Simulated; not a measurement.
# NaGeH (singlet): PBE0, B3LYP, BHLYP over a scan of the distance Ge1–Na2, 6-31G, part 2 of 3

Gaussian basis; 6-31G, all electrons in the functionals. The steps go on from the part before.

## (12) PBE0, 9.872 Å

in.yaml reads:

```yaml
crystal:
  periodic: [false, false, false]
  atoms:
    - {symbol: Ge, position_ang: [0.000000, -0.583807, 3.321688]}
    - {symbol: Na, position_ang: [0.000000, -0.438654, -6.549245]}
    - {symbol: H, position_ang: [0.000000, 1.022460, 3.227558]}
basis:
  gaussian: {orbitals: 6-31G}
magnetization: {spin_polarized: true, initial_magnetization: 0}
hamiltonian: {xc: {name: PBE0}}
output: {orbitals: {seedname: orbitals}}
```

Command:

```
> dft run in.yaml --threads 1 --pin off --events-out ev --progress --plain --max-ram 2393MiB
```

The log of the run, cut to the lines that bear on the results:

```text
Functional definition: PBE0
  name "PBE0"
  cite "Adamo & Barone, J. Chem. Phys. 110, 6158 (1999) doi:10.1063/1.478522"
  cite "Perdew, Burke & Ernzerhof, Phys. Rev. Lett. 77, 3865 (1996) doi:10.1103/PhysRevLett.77.3865"
  parent pbe
[...]
414 factors; integrals over basis functions are off by at most 6.0e-4 eV
[...]
mean field -60928.28767887 eV, -2239.0732735217 hartree, gradient 3.3e-6 eV, S^2 1.001056; 7 other end points of the search recorded, 0 dependent functions left out
reference -60928.28772208 eV, -2239.0732751097 hartree; 22, 22 occupied and 22, 22 virtual orbitals, 414 factors
Total energy: -60928.28772208 eV, -2239.0732751097 hartree
```

Wall time 4.6 s (1 thread of INTEL XEON PLATINUM 8581C at 2.10GHz, shared host).

From the report: ⟨S²⟩ of the determinant 1.001 (pure singlet: 0.00). The determinant of PBE0 (⟨S²⟩ 1.00) is far from a pure spin state, so its energy mixes those of several spin states; that is harmless only where they are near-degenerate.

From 2.892 Å: +1.146 eV.

## (13) B3LYP, 2.257 Å

in.yaml reads:

```yaml
crystal:
  periodic: [false, false, false]
  atoms:
    - {symbol: Ge, position_ang: [0.000000, -0.024648, 0.537856]}
    - {symbol: Na, position_ang: [0.000000, 0.008538, -1.718900]}
    - {symbol: H, position_ang: [0.000000, 1.581619, 0.443726]}
basis:
  gaussian: {orbitals: 6-31G}
magnetization: {spin_polarized: true, initial_magnetization: 0}
hamiltonian: {xc: {name: B3LYP}}
```

The command is unchanged.

The log of the run, cut to the lines that bear on the results:

```text
Functional definition: B3LYP
  name "B3LYP"
  cite "Stephens, Devlin, Chabalowski & Frisch, J. Phys. Chem. 98, 11623 (1994) doi:10.1021/j100096a001"
  cite "Becke, Phys. Rev. A 38, 3098 (1988) doi:10.1103/PhysRevA.38.3098"
  cite "Lee, Yang & Parr, Phys. Rev. B 37, 785 (1988) doi:10.1103/PhysRevB.37.785"
  cite "Vosko, Wilk & Nusair, Can. J. Phys. 58, 1200 (1980) doi:10.1139/p80-159"
[...]
415 factors; integrals over basis functions are off by at most 3.9e-4 eV
[...]
mean field -60940.26968883 eV, -2239.5136042660 hartree, gradient 4.4e-6 eV, S^2 0.854732; 9 other end points of the search recorded, 0 dependent functions left out
reference -60940.26989614 eV, -2239.5136118845 hartree; 22, 22 occupied and 22, 22 virtual orbitals, 415 factors
Total energy: -60940.26989614 eV, -2239.5136118845 hartree
```

Run time: 6.5 s. Hardware: 1 thread of INTEL XEON PLATINUM 8581C at 2.10GHz, shared host.

From the report: ⟨S²⟩ of the determinant 0.855 (pure singlet: 0.00). The determinant of B3LYP (⟨S²⟩ 0.85) is far from a pure spin state, so its energy mixes those of several spin states; that is harmless only where they are near-degenerate.

## (14) B3LYP, 2.666 Å

in.yaml reads:

```yaml
crystal:
  periodic: [false, false, false]
  atoms:
    - {symbol: Ge, position_ang: [0.000000, -0.026079, 0.635145]}
    - {symbol: Na, position_ang: [0.000000, 0.013121, -2.030567]}
    - {symbol: H, position_ang: [0.000000, 1.580188, 0.541015]}
basis:
  gaussian: {orbitals: 6-31G}
magnetization: {spin_polarized: true, initial_magnetization: 0}
hamiltonian: {xc: {name: B3LYP}}
```

Launched as before.

The log of the run, cut to the lines that bear on the results:

```text
Functional definition: B3LYP
  name "B3LYP"
  cite "Stephens, Devlin, Chabalowski & Frisch, J. Phys. Chem. 98, 11623 (1994) doi:10.1021/j100096a001"
  cite "Becke, Phys. Rev. A 38, 3098 (1988) doi:10.1103/PhysRevA.38.3098"
  cite "Lee, Yang & Parr, Phys. Rev. B 37, 785 (1988) doi:10.1103/PhysRevB.37.785"
  cite "Vosko, Wilk & Nusair, Can. J. Phys. 58, 1200 (1980) doi:10.1139/p80-159"
[...]
414 factors; integrals over basis functions are off by at most 4.0e-4 eV
[...]
mean field -60941.04226273 eV, -2239.5419958332 hartree, gradient 2.0e-5 eV, S^2 0.614679; 10 other end points of the search recorded, 0 dependent functions left out
reference -60941.04247220 eV, -2239.5420035310 hartree; 22, 22 occupied and 22, 22 virtual orbitals, 414 factors
Total energy: -60941.04247220 eV, -2239.5420035310 hartree
```

It took 4.6 s on 1 thread of INTEL XEON PLATINUM 8581C at 2.10GHz, shared host.

From the report: ⟨S²⟩ of the determinant 0.615 (pure singlet: 0.00). The determinant of B3LYP (⟨S²⟩ 0.61) is far from a pure spin state, so its energy mixes those of several spin states; that is harmless only where they are near-degenerate.

## (15) B3LYP, 2.892 Å

in.yaml reads:

```yaml
crystal:
  periodic: [false, false, false]
  atoms:
    - {symbol: Ge, position_ang: [0.000000, -0.026870, 0.688911]}
    - {symbol: Na, position_ang: [0.000000, 0.015653, -2.202807]}
    - {symbol: H, position_ang: [0.000000, 1.579397, 0.594781]}
basis:
  gaussian: {orbitals: 6-31G}
magnetization: {spin_polarized: true, initial_magnetization: 0}
hamiltonian: {xc: {name: B3LYP}}
```

Launched as before.

The log of the run, cut to the lines that bear on the results:

```text
Functional definition: B3LYP
  name "B3LYP"
  cite "Stephens, Devlin, Chabalowski & Frisch, J. Phys. Chem. 98, 11623 (1994) doi:10.1021/j100096a001"
  cite "Becke, Phys. Rev. A 38, 3098 (1988) doi:10.1103/PhysRevA.38.3098"
  cite "Lee, Yang & Parr, Phys. Rev. B 37, 785 (1988) doi:10.1103/PhysRevB.37.785"
  cite "Vosko, Wilk & Nusair, Can. J. Phys. 58, 1200 (1980) doi:10.1139/p80-159"
[...]
414 factors; integrals over basis functions are off by at most 4.0e-4 eV
[...]
mean field -60941.10297917 eV, -2239.5442271212 hartree, gradient 2.1e-5 eV, S^2 0.531129; 8 other end points of the search recorded, 0 dependent functions left out
reference -60941.10319033 eV, -2239.5442348813 hartree; 22, 22 occupied and 22, 22 virtual orbitals, 414 factors
Total energy: -60941.10319033 eV, -2239.5442348813 hartree
```

Wall time 4.6 s (1 thread of INTEL XEON PLATINUM 8581C at 2.10GHz, shared host).

From the report: ⟨S²⟩ of the determinant 0.531 (pure singlet: 0.00). The determinant of B3LYP (⟨S²⟩ 0.53) is far from a pure spin state, so its energy mixes those of several spin states; that is harmless only where they are near-degenerate.

## (16) B3LYP, 3.127 Å

in.yaml reads:

```yaml
crystal:
  periodic: [false, false, false]
  atoms:
    - {symbol: Ge, position_ang: [0.000000, -0.027691, 0.744804]}
    - {symbol: Na, position_ang: [0.000000, 0.018286, -2.381858]}
    - {symbol: H, position_ang: [0.000000, 1.578576, 0.650674]}
basis:
  gaussian: {orbitals: 6-31G}
magnetization: {spin_polarized: true, initial_magnetization: 0}
hamiltonian: {xc: {name: B3LYP}}
```

Launched as before.

The log of the run, cut to the lines that bear on the results:

```text
Functional definition: B3LYP
  name "B3LYP"
  cite "Stephens, Devlin, Chabalowski & Frisch, J. Phys. Chem. 98, 11623 (1994) doi:10.1021/j100096a001"
  cite "Becke, Phys. Rev. A 38, 3098 (1988) doi:10.1103/PhysRevA.38.3098"
  cite "Lee, Yang & Parr, Phys. Rev. B 37, 785 (1988) doi:10.1103/PhysRevB.37.785"
  cite "Vosko, Wilk & Nusair, Can. J. Phys. 58, 1200 (1980) doi:10.1139/p80-159"
[...]
414 factors; integrals over basis functions are off by at most 4.0e-4 eV
[...]
mean field -60941.04289362 eV, -2239.5420190179 hartree, gradient 2.5e-5 eV, S^2 0.485491; 13 other end points of the search recorded, 0 dependent functions left out
reference -60941.04310631 eV, -2239.5420268341 hartree; 22, 22 occupied and 22, 22 virtual orbitals, 414 factors
Total energy: -60941.04310631 eV, -2239.5420268341 hartree
```

It took 6 s on 1 thread of INTEL XEON PLATINUM 8581C at 2.10GHz, shared host.

From the report: ⟨S²⟩ of the determinant 0.485 (pure singlet: 0.00).

From 2.892 Å: +0.060 eV.

## (17) B3LYP, 3.445 Å

in.yaml reads:

```yaml
crystal:
  periodic: [false, false, false]
  atoms:
    - {symbol: Ge, position_ang: [0.000000, -0.028804, 0.820447]}
    - {symbol: Na, position_ang: [0.000000, 0.021850, -2.624181]}
    - {symbol: H, position_ang: [0.000000, 1.577463, 0.726317]}
basis:
  gaussian: {orbitals: 6-31G}
magnetization: {spin_polarized: true, initial_magnetization: 0}
hamiltonian: {xc: {name: B3LYP}}
```

Same command.

The log of the run, cut to the lines that bear on the results:

```text
Functional definition: B3LYP
  name "B3LYP"
  cite "Stephens, Devlin, Chabalowski & Frisch, J. Phys. Chem. 98, 11623 (1994) doi:10.1021/j100096a001"
  cite "Becke, Phys. Rev. A 38, 3098 (1988) doi:10.1103/PhysRevA.38.3098"
  cite "Lee, Yang & Parr, Phys. Rev. B 37, 785 (1988) doi:10.1103/PhysRevB.37.785"
  cite "Vosko, Wilk & Nusair, Can. J. Phys. 58, 1200 (1980) doi:10.1139/p80-159"
[...]
414 factors; integrals over basis functions are off by at most 4.0e-4 eV
[...]
mean field -60940.86935696 eV, -2239.5356416635 hartree, gradient 2.6e-5 eV, S^2 0.473526; 11 other end points of the search recorded, 0 dependent functions left out
reference -60940.86957149 eV, -2239.5356495472 hartree; 22, 22 occupied and 22, 22 virtual orbitals, 414 factors
Total energy: -60940.86957149 eV, -2239.5356495472 hartree
```

Wall time 5.5 s (1 thread of INTEL XEON PLATINUM 8581C at 2.10GHz, shared host).

From the report: ⟨S²⟩ of the determinant 0.474 (pure singlet: 0.00).

From 2.892 Å: +0.234 eV.

## (18) B3LYP, 4.019 Å

in.yaml reads:

```yaml
crystal:
  periodic: [false, false, false]
  atoms:
    - {symbol: Ge, position_ang: [0.000000, -0.555120, 1.370899]}
    - {symbol: Na, position_ang: [0.000000, -0.496027, -2.647667]}
    - {symbol: H, position_ang: [0.000000, 1.051147, 1.276769]}
basis:
  gaussian: {orbitals: 6-31G}
magnetization: {spin_polarized: true, initial_magnetization: 0}
hamiltonian: {xc: {name: B3LYP}}
```

Launched as before.

The log of the run, cut to the lines that bear on the results:

```text
Functional definition: B3LYP
  name "B3LYP"
  cite "Stephens, Devlin, Chabalowski & Frisch, J. Phys. Chem. 98, 11623 (1994) doi:10.1021/j100096a001"
  cite "Becke, Phys. Rev. A 38, 3098 (1988) doi:10.1103/PhysRevA.38.3098"
  cite "Lee, Yang & Parr, Phys. Rev. B 37, 785 (1988) doi:10.1103/PhysRevB.37.785"
  cite "Vosko, Wilk & Nusair, Can. J. Phys. 58, 1200 (1980) doi:10.1139/p80-159"
[...]
414 factors; integrals over basis functions are off by at most 4.2e-4 eV
[...]
mean field -60940.49668199 eV, -2239.5219461107 hartree, gradient 4.5e-6 eV, S^2 0.540780; 16 other end points of the search recorded, 0 dependent functions left out
reference -60940.49690018 eV, -2239.5219541293 hartree; 22, 22 occupied and 22, 22 virtual orbitals, 414 factors
Total energy: -60940.49690018 eV, -2239.5219541293 hartree
```

Run time: 14 s. Hardware: 1 thread of INTEL XEON PLATINUM 8581C at 2.10GHz, shared host.

From the report: ⟨S²⟩ of the determinant 0.541 (pure singlet: 0.00). The determinant of B3LYP (⟨S²⟩ 0.54) is far from a pure spin state, so its energy mixes those of several spin states; that is harmless only where they are near-degenerate.

From 2.892 Å: +0.606 eV.

## (19) B3LYP, 4.526 Å

in.yaml reads:

```yaml
crystal:
  periodic: [false, false, false]
  atoms:
    - {symbol: Ge, position_ang: [0.000000, -0.557605, 1.539880]}
    - {symbol: Na, position_ang: [0.000000, -0.491057, -2.985630]}
    - {symbol: H, position_ang: [0.000000, 1.048662, 1.445750]}
basis:
  gaussian: {orbitals: 6-31G}
magnetization: {spin_polarized: true, initial_magnetization: 0}
hamiltonian: {xc: {name: B3LYP}}
```

The command is unchanged.

The log of the run, cut to the lines that bear on the results:

```text
Functional definition: B3LYP
  name "B3LYP"
  cite "Stephens, Devlin, Chabalowski & Frisch, J. Phys. Chem. 98, 11623 (1994) doi:10.1021/j100096a001"
  cite "Becke, Phys. Rev. A 38, 3098 (1988) doi:10.1103/PhysRevA.38.3098"
  cite "Lee, Yang & Parr, Phys. Rev. B 37, 785 (1988) doi:10.1103/PhysRevB.37.785"
  cite "Vosko, Wilk & Nusair, Can. J. Phys. 58, 1200 (1980) doi:10.1139/p80-159"
[...]
417 factors; integrals over basis functions are off by at most 3.8e-4 eV
[...]
mean field -60940.25992501 eV, -2239.5132454524 hartree, gradient 2.2e-6 eV, S^2 0.803918; 17 other end points of the search recorded, 0 dependent functions left out
reference -60940.26014840 eV, -2239.5132536619 hartree; 22, 22 occupied and 22, 22 virtual orbitals, 417 factors
Total energy: -60940.26014840 eV, -2239.5132536619 hartree
```

Run time: 12 s. Hardware: 1 thread of INTEL XEON PLATINUM 8581C at 2.10GHz, shared host.

From the report: ⟨S²⟩ of the determinant 0.804 (pure singlet: 0.00). The determinant of B3LYP (⟨S²⟩ 0.80) is far from a pure spin state, so its energy mixes those of several spin states; that is harmless only where they are near-degenerate.

From 2.892 Å: +0.843 eV.

## (20) B3LYP, 5.264 Å

in.yaml reads:

```yaml
crystal:
  periodic: [false, false, false]
  atoms:
    - {symbol: Ge, position_ang: [0.000000, -0.561222, 1.785854]}
    - {symbol: Na, position_ang: [0.000000, -0.483823, -3.477577]}
    - {symbol: H, position_ang: [0.000000, 1.045045, 1.691724]}
basis:
  gaussian: {orbitals: 6-31G}
magnetization: {spin_polarized: true, initial_magnetization: 0}
hamiltonian: {xc: {name: B3LYP}}
```

Same command.

The log of the run, cut to the lines that bear on the results:

```text
Functional definition: B3LYP
  name "B3LYP"
  cite "Stephens, Devlin, Chabalowski & Frisch, J. Phys. Chem. 98, 11623 (1994) doi:10.1021/j100096a001"
  cite "Becke, Phys. Rev. A 38, 3098 (1988) doi:10.1103/PhysRevA.38.3098"
  cite "Lee, Yang & Parr, Phys. Rev. B 37, 785 (1988) doi:10.1103/PhysRevB.37.785"
  cite "Vosko, Wilk & Nusair, Can. J. Phys. 58, 1200 (1980) doi:10.1139/p80-159"
[...]
414 factors; integrals over basis functions are off by at most 5.0e-4 eV
[...]
mean field -60940.09334887 eV, -2239.5071238921 hartree, gradient 1.5e-6 eV, S^2 0.963464; 17 other end points of the search recorded, 0 dependent functions left out
reference -60940.09357869 eV, -2239.5071323378 hartree; 22, 22 occupied and 22, 22 virtual orbitals, 414 factors
Total energy: -60940.09357869 eV, -2239.5071323378 hartree
```

Wall time 14 s (1 thread of INTEL XEON PLATINUM 8581C at 2.10GHz, shared host).

From the report: ⟨S²⟩ of the determinant 0.963 (pure singlet: 0.00). The determinant of B3LYP (⟨S²⟩ 0.96) is far from a pure spin state, so its energy mixes those of several spin states; that is harmless only where they are near-degenerate.

From 2.892 Å: +1.010 eV.

## (21) B3LYP, 6.204 Å

in.yaml reads:

```yaml
crystal:
  periodic: [false, false, false]
  atoms:
    - {symbol: Ge, position_ang: [0.000000, -0.565829, 2.099153]}
    - {symbol: Na, position_ang: [0.000000, -0.474609, -4.104176]}
    - {symbol: H, position_ang: [0.000000, 1.040438, 2.005023]}
basis:
  gaussian: {orbitals: 6-31G}
magnetization: {spin_polarized: true, initial_magnetization: 0}
hamiltonian: {xc: {name: B3LYP}}
```

Launched as before.

The log of the run, cut to the lines that bear on the results:

```text
Functional definition: B3LYP
  name "B3LYP"
  cite "Stephens, Devlin, Chabalowski & Frisch, J. Phys. Chem. 98, 11623 (1994) doi:10.1021/j100096a001"
  cite "Becke, Phys. Rev. A 38, 3098 (1988) doi:10.1103/PhysRevA.38.3098"
  cite "Lee, Yang & Parr, Phys. Rev. B 37, 785 (1988) doi:10.1103/PhysRevB.37.785"
  cite "Vosko, Wilk & Nusair, Can. J. Phys. 58, 1200 (1980) doi:10.1139/p80-159"
[...]
414 factors; integrals over basis functions are off by at most 5.4e-4 eV
[...]
mean field -60940.01370917 eV, -2239.5041971871 hartree, gradient 6.9e-6 eV, S^2 1.000577; 8 other end points of the search recorded, 0 dependent functions left out
reference -60940.01394577 eV, -2239.5042058821 hartree; 22, 22 occupied and 22, 22 virtual orbitals, 414 factors
Total energy: -60940.01394577 eV, -2239.5042058821 hartree
```

Run time: 11 s. Hardware: 1 thread of INTEL XEON PLATINUM 8581C at 2.10GHz, shared host.

From the report: ⟨S²⟩ of the determinant 1.001 (pure singlet: 0.00). The determinant of B3LYP (⟨S²⟩ 1.00) is far from a pure spin state, so its energy mixes those of several spin states; that is harmless only where they are near-degenerate.

From 2.892 Å: +1.089 eV.

## (22) B3LYP, 7.916 Å

in.yaml reads:

```yaml
crystal:
  periodic: [false, false, false]
  atoms:
    - {symbol: Ge, position_ang: [0.000000, -0.574220, 2.669758]}
    - {symbol: Na, position_ang: [0.000000, -0.457827, -5.245386]}
    - {symbol: H, position_ang: [0.000000, 1.032047, 2.575628]}
basis:
  gaussian: {orbitals: 6-31G}
magnetization: {spin_polarized: true, initial_magnetization: 0}
hamiltonian: {xc: {name: B3LYP}}
```

Launched as before.

The log of the run, cut to the lines that bear on the results:

```text
Functional definition: B3LYP
  name "B3LYP"
  cite "Stephens, Devlin, Chabalowski & Frisch, J. Phys. Chem. 98, 11623 (1994) doi:10.1021/j100096a001"
  cite "Becke, Phys. Rev. A 38, 3098 (1988) doi:10.1103/PhysRevA.38.3098"
  cite "Lee, Yang & Parr, Phys. Rev. B 37, 785 (1988) doi:10.1103/PhysRevB.37.785"
  cite "Vosko, Wilk & Nusair, Can. J. Phys. 58, 1200 (1980) doi:10.1139/p80-159"
[...]
414 factors; integrals over basis functions are off by at most 5.9e-4 eV
[...]
mean field -60939.97708139 eV, -2239.5028511411 hartree, gradient 8.3e-6 eV, S^2 1.000620; 11 other end points of the search recorded, 0 dependent functions left out
reference -60939.97735384 eV, -2239.5028611535 hartree; 22, 22 occupied and 22, 22 virtual orbitals, 414 factors
Total energy: -60939.97735384 eV, -2239.5028611535 hartree
```

Run time: 13 s. Hardware: 1 thread of INTEL XEON PLATINUM 8581C at 2.10GHz, shared host.

From the report: ⟨S²⟩ of the determinant 1.001 (pure singlet: 0.00). The determinant of B3LYP (⟨S²⟩ 1.00) is far from a pure spin state, so its energy mixes those of several spin states; that is harmless only where they are near-degenerate.

From 2.892 Å: +1.126 eV.

## (23) B3LYP, 9.872 Å

in.yaml reads:

```yaml
crystal:
  periodic: [false, false, false]
  atoms:
    - {symbol: Ge, position_ang: [0.000000, -0.583807, 3.321688]}
    - {symbol: Na, position_ang: [0.000000, -0.438654, -6.549245]}
    - {symbol: H, position_ang: [0.000000, 1.022460, 3.227558]}
basis:
  gaussian: {orbitals: 6-31G}
magnetization: {spin_polarized: true, initial_magnetization: 0}
hamiltonian: {xc: {name: B3LYP}}
```

The command is unchanged.

The log of the run, cut to the lines that bear on the results:

```text
Functional definition: B3LYP
  name "B3LYP"
  cite "Stephens, Devlin, Chabalowski & Frisch, J. Phys. Chem. 98, 11623 (1994) doi:10.1021/j100096a001"
  cite "Becke, Phys. Rev. A 38, 3098 (1988) doi:10.1103/PhysRevA.38.3098"
  cite "Lee, Yang & Parr, Phys. Rev. B 37, 785 (1988) doi:10.1103/PhysRevB.37.785"
  cite "Vosko, Wilk & Nusair, Can. J. Phys. 58, 1200 (1980) doi:10.1139/p80-159"
[...]
414 factors; integrals over basis functions are off by at most 6.0e-4 eV
[...]
mean field -60939.97348796 eV, -2239.5027190850 hartree, gradient 5.7e-6 eV, S^2 1.000610; 9 other end points of the search recorded, 0 dependent functions left out
reference -60939.97378125 eV, -2239.5027298633 hartree; 22, 22 occupied and 22, 22 virtual orbitals, 414 factors
Total energy: -60939.97378125 eV, -2239.5027298633 hartree
```

Wall time 9 s (1 thread of INTEL XEON PLATINUM 8581C at 2.10GHz, shared host).

From the report: ⟨S²⟩ of the determinant 1.001 (pure singlet: 0.00). The determinant of B3LYP (⟨S²⟩ 1.00) is far from a pure spin state, so its energy mixes those of several spin states; that is harmless only where they are near-degenerate.

From 2.892 Å: +1.129 eV.

## (24) BHLYP, 2.257 Å

in.yaml reads:

```yaml
crystal:
  periodic: [false, false, false]
  atoms:
    - {symbol: Ge, position_ang: [0.000000, -0.024648, 0.537856]}
    - {symbol: Na, position_ang: [0.000000, 0.008538, -1.718900]}
    - {symbol: H, position_ang: [0.000000, 1.581619, 0.443726]}
basis:
  gaussian: {orbitals: 6-31G}
magnetization: {spin_polarized: true, initial_magnetization: 0}
hamiltonian: {xc: {name: BHLYP}}
```

Launched as before.

The log of the run, cut to the lines that bear on the results:

```text
Functional definition: BHLYP
  name "BHLYP"
  cite "Becke, J. Chem. Phys. 98, 1372 (1993) doi:10.1063/1.464304"
  cite "Becke, Phys. Rev. A 38, 3098 (1988) doi:10.1103/PhysRevA.38.3098"
  cite "Lee, Yang & Parr, Phys. Rev. B 37, 785 (1988) doi:10.1103/PhysRevB.37.785"
[...]
415 factors; integrals over basis functions are off by at most 3.9e-4 eV
[...]
mean field -60937.93580323 eV, -2239.4278355524 hartree, gradient 4.9e-6 eV, S^2 0.892342; 7 other end points of the search recorded, 0 dependent functions left out
reference -60937.93594327 eV, -2239.4278406988 hartree; 22, 22 occupied and 22, 22 virtual orbitals, 415 factors
Total energy: -60937.93594327 eV, -2239.4278406988 hartree
```

Run time: 4.1 s. Hardware: 1 thread of INTEL XEON PLATINUM 8581C at 2.10GHz, shared host.

From the report: ⟨S²⟩ of the determinant 0.892 (pure singlet: 0.00). The determinant of BHLYP (⟨S²⟩ 0.89) is far from a pure spin state, so its energy mixes those of several spin states; that is harmless only where they are near-degenerate.

## (25) BHLYP, 2.666 Å

in.yaml reads:

```yaml
crystal:
  periodic: [false, false, false]
  atoms:
    - {symbol: Ge, position_ang: [0.000000, -0.026079, 0.635145]}
    - {symbol: Na, position_ang: [0.000000, 0.013121, -2.030567]}
    - {symbol: H, position_ang: [0.000000, 1.580188, 0.541015]}
basis:
  gaussian: {orbitals: 6-31G}
magnetization: {spin_polarized: true, initial_magnetization: 0}
hamiltonian: {xc: {name: BHLYP}}
```

Launched as before.

The log of the run, cut to the lines that bear on the results:

```text
Functional definition: BHLYP
  name "BHLYP"
  cite "Becke, J. Chem. Phys. 98, 1372 (1993) doi:10.1063/1.464304"
  cite "Becke, Phys. Rev. A 38, 3098 (1988) doi:10.1103/PhysRevA.38.3098"
  cite "Lee, Yang & Parr, Phys. Rev. B 37, 785 (1988) doi:10.1103/PhysRevB.37.785"
[...]
414 factors; integrals over basis functions are off by at most 4.0e-4 eV
[...]
mean field -60938.69531204 eV, -2239.4557469864 hartree, gradient 1.9e-5 eV, S^2 0.672280; 7 other end points of the search recorded, 0 dependent functions left out
reference -60938.69545313 eV, -2239.4557521713 hartree; 22, 22 occupied and 22, 22 virtual orbitals, 414 factors
Total energy: -60938.69545313 eV, -2239.4557521713 hartree
```

Run time: 3.5 s. Hardware: 1 thread of INTEL XEON PLATINUM 8581C at 2.10GHz, shared host.

From the report: ⟨S²⟩ of the determinant 0.672 (pure singlet: 0.00). The determinant of BHLYP (⟨S²⟩ 0.67) is far from a pure spin state, so its energy mixes those of several spin states; that is harmless only where they are near-degenerate.

(Continued in part 3 of 3.)

Hardware used for the timed runs behind this: one thread of Intel Xeon Platinum 8581C. The machines were shared, and the program was a development build.
